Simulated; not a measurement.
# MgAl2C2: a jump into a vacancy on the C sites, part 3 of 4

The task, for MgAl2C2: find the energy that an atom of C needs to jump into a neighbouring vacancy.

DFT PBE, scalar-relativistic, plane waves, PAW. Earlier steps stand in the parts before.

### 6 Half-way on the straight line, unrelaxed

Contents of input.yaml:

```yaml
crystal:
  lattice:
    - [-1.6957551166, 2.9371340191, -5.8247316072]
    - [-1.6957551166, 2.9371340191, 5.8247316072]
    - [6.7830204664, 1.0e-10, 0.0]
  atoms:
    - { symbol: Mg, position: [0.0039407537, 0.0032455427, 0.5123250711] }
    - { symbol: Mg, position: [0.5121330429, 0.5009606218, 0.5079548899] }
    - { symbol: Mg, position: [-0.0039406277, -0.0032453271, -0.0123249586] }
    - { symbol: Mg, position: [0.4878667745, 0.4990391579, -0.0079550639] }
    - { symbol: Al, position: [0.161048648, 0.501431369, 0.1744263578] }
    - { symbol: Al, position: [0.6685978443, 0.0156588289, 0.1723103323] }
    - { symbol: Al, position: [0.1516059717, 0.5066570746, 0.6563711482] }
    - { symbol: Al, position: [0.6539790777, 0.0076525135, 0.6635234892] }
    - { symbol: Al, position: [0.838951347, 0.4985686957, 0.3255735287] }
    - { symbol: Al, position: [0.3314021136, 0.9843410255, 0.3276896531] }
    - { symbol: Al, position: [0.8483940452, 0.4933430653, 0.8436289608] }
    - { symbol: Al, position: [0.3460209099, 0.9923474567, 0.8364765163] }
    - { symbol: C, position: [0.4660409541, 0.1994267685, 0.1669577803] }
    - { symbol: C, position: [0.968649208, 0.6991878176, 0.6677612529] }
    - { symbol: C, position: [0.4692473426, 0.1981798972, 0.6675030124] }
    - { symbol: C, position: [5.36e-08, 0.5000000601, 0.2500000272] }
    - { symbol: C, position: [0.533959127, 0.8005731164, 0.3330422722] }
    - { symbol: C, position: [0.0313507699, 0.300812178, 0.8322387238] }
    - { symbol: C, position: [0.5307526441, 0.8018201377, 0.832497006] }
basis:
  ecutwfc: 420
kpoints:
  mp_grid: { grid: [4, 4, 4] }
hamiltonian:
  xc: pbe
scf:
  occupations: { method: gaussian, width: 0.05 }
output:
  forces: true
  stress: true
  eigenvalues: true
  write_density: true
  write_potential: true
  elf: true
  volumetric_format: npy
```

Run with:

```sh
dft run input.yaml --threads 4 --pin off --max-ram 9216MiB --backend cpu --events-out ev --progress --plain --runs-dir out
```

Output:

```text
Warning: the atoms were moved onto the symmetric positions of the space group found under crystal.symmetry.tolerance 1.0e-5 (fractional; no operation is sought that the atoms, as they stand in a round, miss by more than twice it, and no atom is moved by as much as it), and the run uses the moved positions. Before a round's move an operation carried an atom to 1.30e-6 Å from where it should land, the largest such distance. Atom 1 (counting from 0) moved farthest, by 6.51e-7 Å; the longest move in fractions of the cell, of whichever atom, is 0.01 of the tolerance, in 1 round. To run the atoms as typed, lower crystal.symmetry.tolerance until the operations that they miss are no longer found, or set crystal.symmetry.detect: false (a key that needs symmetry detection or time reversal refuses this as the deck is read). The positions used, in the order of the run's atom list: position: [0.003940690699999932, 0.0032454349000000035, 0.51232501485]; position: [0.5121331341999998, 0.50096073195, 0.5079549769]; position: [-0.003940690700000078, -0.0032454348999999927, -0.012325014849999988]; position: [0.48786686579999994, 0.49903926805, -0.007954976900000015]; position: [0.16104865049999992, 0.50143133665, 0.17442641455]; position: [0.6685978653499999, 0.015658901699999977, 0.17231033960000003]; position: [0.15160596324999995, 0.50665700465, 0.6563710937]; position: [0.6539790838999999, 0.00765252839999998, 0.66352348645]; position: [0.8389513494999999, 0.49856866335, 0.32557358545000004]; position: [0.3314021346499999, 0.9843410982999999, 0.32768966039999997]; position: [0.8483940367499999, 0.49334299535, 0.8436289063000001]; position: [0.3460209160999999, 0.9923474716, 0.83647651355]; position: [0.4660409135499999, 0.19942682605, 0.16695775405000002]; position: [0.9686492190499999, 0.6991878198, 0.6677612645500001]; position: [0.4692473492499999, 0.19817987974999998, 0.6675030032]; position: [-7.764654412784625e-17, 0.5, 0.25]; position: [0.5339590864499999, 0.8005731739499999, 0.33304224595000004]; position: [0.03135078094999992, 0.30081218019999995, 0.83223873545]; position: [0.5307526507499999, 0.80182012025, 0.8324969968];
Warning: RAYON_NUM_THREADS=4 ignored (pool sized by the plan → 4); use --threads N
Engine: dft, aarch64-unknown-linux-gnu
Pseudopotentials: kind: paw
Pseudopotential: Mg, paw, valence charge 10, recommended cutoff 420 eV (normal), Mg.paw
Pseudopotential: Al, paw, valence charge 3, recommended cutoff 420 eV (normal), Al.paw
Pseudopotential: C, paw, valence charge 4, recommended cutoff 420 eV (normal), C.paw
Functional definition: PBE
  parameter kappa = 0.804
  parameter beta = 0.06672455060314922
  exchange = pbe_x(kappa = kappa, mu = beta*pi^2/3)
  correlation = pbe_c(beta = beta)
Crystal: 19 atoms, lattice volume = 232.088 Å³
Basis set: ecut = 420 eV, 4551 PW (Γ), exchange–correlation on 96×96×96 points (8 copies of the dense FFT grid, shifted against one another)
Bands: 65, of which v1, the nominal top of the filled ones, is band 46 counted from 1 (45 counted from 0)
Symmetry: 2 space group operations
Space group: P-1 (ITA 2), of the structure as read, at distance tolerance 6.1e-5 Å
k-points: 36 of 64
Non-local potential: Mg, projectors of the file, l = 0: 3, l = 1: 2, l = 2: 1
Non-local potential: Al, projectors of the file, l = 0: 2, l = 1: 2, l = 2: 1
Non-local potential: C, projectors of the file, l = 0: 2, l = 1: 2, l = 2: 1
PAW form: soft (Blöchl's): semilocal exchange-correlation on the pseudo side does not see the compensation charge
PAW one-centre angular grid: Mg, 110 points (default); XC on 64 Gauss nodes
PAW one-centre angular grid: Al, 110 points (default); XC on 64 Gauss nodes
PAW one-centre angular grid: C, 110 points (default); XC on 64 Gauss nodes
Initial density: superposition of atomic densities (neutral atoms: chi_scale 0, normalization atom), corrected by the library's trained network
Initial wavefunctions: pseudopotential atomic-orbital guess
Functional: x = pbe(κ = 0.804, μ = 0.2195149727645171), c = pbe(β = 0.06672455060314922)
SCF iter   1: F=—  HF=-13731.456641 eV  |F-HF|=—  |Δ(HF+E_count)|=         —  Δρ=6.52e-3  dr2=1.55e-1  ethr=1.77e-3  ⟨swp⟩=7.5  Hψ=11691  notcnv=0  defer=203
preconditioner: auto → Resta (q_TF=auto, 2.338 Å⁻¹)  ε∞=5.0  [insulator: Δε(μ)=0.078 eV  Ē_g=9.429 eV  σ=0.050 eV  W_gap=0.73  n_scr=46 (ndim 8)  ℏωp=18.9 eV  f_vac=0.000  D(μ)=1.60/eV (n_scr^D=4)  ε∞_Penn≈5.0]
SCF iter   2: F=—  HF=-13731.433128 eV  |F-HF|=—  |Δ(HF+E_count)|=   2.35e-2  Δρ=3.91e-3  dr2=6.13e-2  ethr=1.68e-4  ⟨swp⟩=2.0  Hψ=3327  notcnv=0  defer=382
SCF iter   3: F=—  HF=-13731.419120 eV  |F-HF|=—  |Δ(HF+E_count)|=   1.40e-2  Δρ=7.73e-4  dr2=1.26e-3  ethr=6.66e-5  ⟨swp⟩=2.0  Hψ=2996  notcnv=0  defer=382
SCF iter   4: F=—  HF=-13731.418778 eV  |F-HF|=—  |Δ(HF+E_count)|=   3.42e-4  Δρ=2.27e-4  dr2=1.27e-4  ethr=1.37e-6  ⟨swp⟩=2.0  Hψ=2956  notcnv=0  defer=382
SCF iter   5: F=—  HF=-13731.418749 eV  |F-HF|=—  |Δ(HF+E_count)|=   2.92e-5  Δρ=3.63e-5  dr2=3.50e-6  ethr=1.38e-7  ⟨swp⟩=2.1  Hψ=2931  notcnv=0  defer=382
SCF iter   6: F=—  HF=-13731.418565 eV  |F-HF|=—  |Δ(HF+E_count)|=   1.84e-4  Δρ=9.78e-6  dr2=2.77e-7  ethr=3.80e-9  ⟨swp⟩=2.0  Hψ=3036  notcnv=0  defer=398
SCF iter   7: F=-13731.418565 eV  HF=-13731.418565 eV  |F-HF|=5.10e-9  |Δ(HF+E_count)|=   3.21e-8  Δρ=1.75e-6  dr2=8.70e-9  ethr=1.09e-10  ⟨swp⟩=18.9  Hψ=18894  notcnv=0
SCF 1 converged in 7 iterations: F = -13731.418565 eV  dr2 = 8.70e-9
SCF converged after 7 iterations
Free energy (F): -13731.418565 eV
Harris-Foulkes:  -13731.418565 eV  (|F-HF|=5.10e-9)
Internal energy: -13731.416031 eV  (E = F + TS)
E sigma→0 (E₀):  -13731.417298 eV
Entropy (-TS):   -0.002535 eV (-0.133 meV/atom)
Fermi energy:    9.145830 eV
--- Per-component energies (eV) ---
  E_band       = -1150.534288
  E_kinetic    = 1150.033846
  E_local      = -7459.691988  (includes V_loc(G=0)·N_el)
  E_nonlocal   = 667.694505
  E_hartree    = 2749.687803
  E_xc         = -785.272798
  E_vxc        = -817.122670  (∫ρ·V_xc dr)
  E_paw        = -5607.836463  (= ΣΔE_a)
  E_vpaw       = -190.822680  (= ΣTr[D̂ρ^β])
  E_aug_tail   = 0.000010  (compensation charges beyond the density's cutoff)
  E_ewald      = -4446.030945
  E_smearing   = -0.002535  (= −TS)
  E_closure    = -0.000000  (closes the sum)
  Σ components = -13731.418565   (vs F -13731.418565, Δ=0.00e0)
--- Forces (eV/Å), atoms counted from 1 ---
  atom   1  Mg     0.15055747     0.12920935     0.33809867
  atom   2  Mg     0.00864423     0.24629640    -0.33492808
  atom   3  Mg    -0.15055747    -0.12920935    -0.33809867
  atom   4  Mg    -0.00864423    -0.24629640     0.33492808
  atom   5  Al   -24.07281857    14.66001204   -28.43754870
  atom   6  Al     0.02419575     0.28974410    -0.13923983
  atom   7  Al    -0.25735835    -0.09364019     0.16626723
  atom   8  Al    -0.11783872     0.10941508    -0.08662584
  atom   9  Al    24.07281857   -14.66001204    28.43754870
  atom  10  Al    -0.02419575    -0.28974410     0.13923983
  atom  11  Al     0.25735835     0.09364019    -0.16626723
  atom  12  Al     0.11783872    -0.10941508     0.08662584
  atom  13  C      0.23584850    -0.28960736     0.19505137
  atom  14  C      0.47271168     0.02712980     0.35091510
  atom  15  C      0.07968005    -0.02705885    -0.15394095
  atom  16  C      0.00000000     0.00000000     0.00000000
  atom  17  C     -0.23584850     0.28960736    -0.19505137
  atom  18  C     -0.47271168    -0.02712980    -0.35091510
  atom  19  C     -0.07968005     0.02705885     0.15394095
  max |Σ_I F_I| component: 4.16e-15 eV/Å
--- Stress (GPa, compression-positive) ---
       26.615008     -17.367359      32.873806
      -17.367347       9.311365     -20.452913
       32.873839     -20.452937      41.850762
  P = ⅓ Tr σ = 25.9257 GPa (259.257 kbar)
--- Band table (eV; the first three rows and the last of 36) ---
  k-point 0: bands = ["-67.2144", "-67.2140", "-66.9669", "-66.9664", "-33.9847", "-33.9840", "-33.9660", "-33.9643", "-33.9633", "-33.9571", "-33.7404", "-33.7400", "-33.7165", "-33.7160", "-33.7141", "-33.7053", "-4.9390", "-2.6017", "-2.5640", "-2.4874", "-2.3369", "-1.8140", "-1.7339", "1.6062", "1.7613", "1.8719", "1.9332", "2.2534", "2.9096", "3.6195", "3.7312", "4.9217", "5.4135", "5.7355", "5.9726", "6.0761", "6.3854", "6.4708", "6.7232", "6.8600", "6.9834", "7.0784", "7.3257", "7.4681", "7.7155", "9.2772", "9.6604", "10.1147", "10.6081", "10.6961", "11.0453", "11.4096", "11.9198", "12.1997", "12.3190", "12.3609", "12.4081", "12.6083", "12.7261", "13.6805", "13.9182", "14.5573", "14.7942", "14.9993", "15.4162"]
  k-point 1: bands = ["-67.2143", "-67.2140", "-66.9668", "-66.9664", "-33.9846", "-33.9840", "-33.9647", "-33.9642", "-33.9634", "-33.9583", "-33.7403", "-33.7400", "-33.7164", "-33.7159", "-33.7133", "-33.7063", "-4.7409", "-3.2429", "-2.6262", "-2.5114", "-2.2613", "-1.7971", "-1.5299", "1.8565", "1.9393", "2.1400", "2.2266", "2.4750", "3.0595", "3.5080", "4.1174", "4.5559", "4.8985", "5.1270", "5.6783", "5.9604", "6.0075", "6.4242", "6.5029", "6.6054", "7.0375", "7.1630", "7.4561", "7.6181", "7.6999", "9.1118", "9.9727", "10.1539", "10.2864", "10.7388", "11.1522", "11.3877", "11.9645", "12.2458", "12.5259", "12.8250", "13.2508", "13.4304", "13.5583", "13.6150", "14.0278", "14.4692", "14.8029", "14.8916", "15.2978"]
  k-point 2: bands = ["-67.2142", "-67.2141", "-66.9668", "-66.9665", "-33.9844", "-33.9842", "-33.9639", "-33.9637", "-33.9625", "-33.9606", "-33.7403", "-33.7400", "-33.7163", "-33.7160", "-33.7121", "-33.7077", "-4.3124", "-3.9408", "-2.7185", "-2.5080", "-2.1123", "-1.9268", "-1.4200", "1.8646", "2.1585", "2.4491", "2.7852", "2.9848", "3.5740", "3.6775", "3.8483", "4.0179", "4.3329", "4.7952", "5.2175", "5.3212", "5.9684", "6.1631", "6.1891", "6.5861", "7.2769", "7.3733", "7.4327", "7.6282", "7.8085", "9.0256", "9.7173", "10.2736", "10.5478", "10.9292", "11.1742", "11.4626", "11.9583", "12.3095", "12.7675", "13.0361", "13.6283", "13.7899", "13.9238", "14.1119", "14.2730", "14.3822", "14.9392", "15.1040", "15.1173"]
  k-point 35: bands = ["-67.2142", "-67.2141", "-66.9668", "-66.9665", "-33.9844", "-33.9842", "-33.9639", "-33.9637", "-33.9625", "-33.9606", "-33.7403", "-33.7400", "-33.7163", "-33.7160", "-33.7121", "-33.7077", "-4.0108", "-3.7358", "-2.9061", "-2.8074", "-2.6764", "-2.0335", "-1.2992", "1.6573", "2.7114", "2.8890", "3.3720", "3.5422", "3.7544", "3.9224", "4.1651", "4.2265", "4.5517", "4.6737", "5.0561", "5.2119", "5.6472", "5.8574", "6.1490", "6.1971", "6.3847", "6.6034", "7.0665", "7.3526", "8.2095", "8.7878", "9.0956", "9.6143", "10.1552", "10.7879", "11.5724", "11.7675", "11.8865", "12.6794", "12.7133", "13.1338", "13.4460", "13.6758", "13.7889", "14.0118", "14.7609", "15.0190", "15.1282", "15.1698", "15.3462"]
```

Run time: 14 s. Hardware: 4 threads of Arm Neoverse V1, shared host; peak memory 0.92 GiB.

Density in a lattice plane of the grid's cell (edges 6.74 and 6.78 Å, at 0.493 of the third edge), which holds Mg and Al and C.

Ten even steps from ' ' (0.06 e/Å³) to '@' (28.97 e/Å³):
```
                    ..++==..                    
                                                
                                                
                                                
                                                
                                                
                                                
                                                
                      ..====..                  
                      ==@@**..                  
                      ::--..                    
                                                
                                                
                                                
                                                
                                                
                                                
                                                
                      ..--..                    
                    ..##@@--                    
```
Columns run along the first of these edges and rows up along the second, over one cell in 24 and 20 even steps from the bottom left corner. Atoms in the plane (fractional): Mg at (0.51, 0.51), Mg at (0.49, 0.99), Al at (0.16, 0.17), Al at (0.15, 0.66), Al at (0.84, 0.33), Al at (0.85, 0.84), C at (1.00, 0.25).

ELF in the same plane.

Ten even steps from '0' (0.02) to '9' (0.88):
```
667777630143341145542124
777777630023310356410003
677777531000002465201003
556775432211123454100003
444322233321123443211234
420000144321112233346655
520100255420000013467766
620001565201231013567777
532124663014344103567766
445444441033234113567654
555433331034441013454323
876543332002210123200015
988874344200002343000039
459973345421123554000178
059710155431123564101794
586000045421123554227984
982000034310001344357888
850001232101210023335678
532455431024442012233455
446777530143242024444444
```
Columns run along the first of these edges and rows up along the second, over one cell in 24 and 20 even steps from the bottom left corner. Atoms in the plane (fractional): Mg at (0.51, 0.51), Mg at (0.49, 0.99), Al at (0.16, 0.17), Al at (0.15, 0.66), Al at (0.84, 0.33), Al at (0.85, 0.84), C at (1.00, 0.25).

Both are smooth fields of the valence electrons: close to the nuclei they are not physical.

The highest ELF values outside the cores: 0.90 beside C, off the lines to its neighbours, 0.7 Å from C; 0.90 between the atoms, 0.8 Å from C; 0.89 on the C–Al line, 0.9 Å from C.

[end of part 3 of 4]
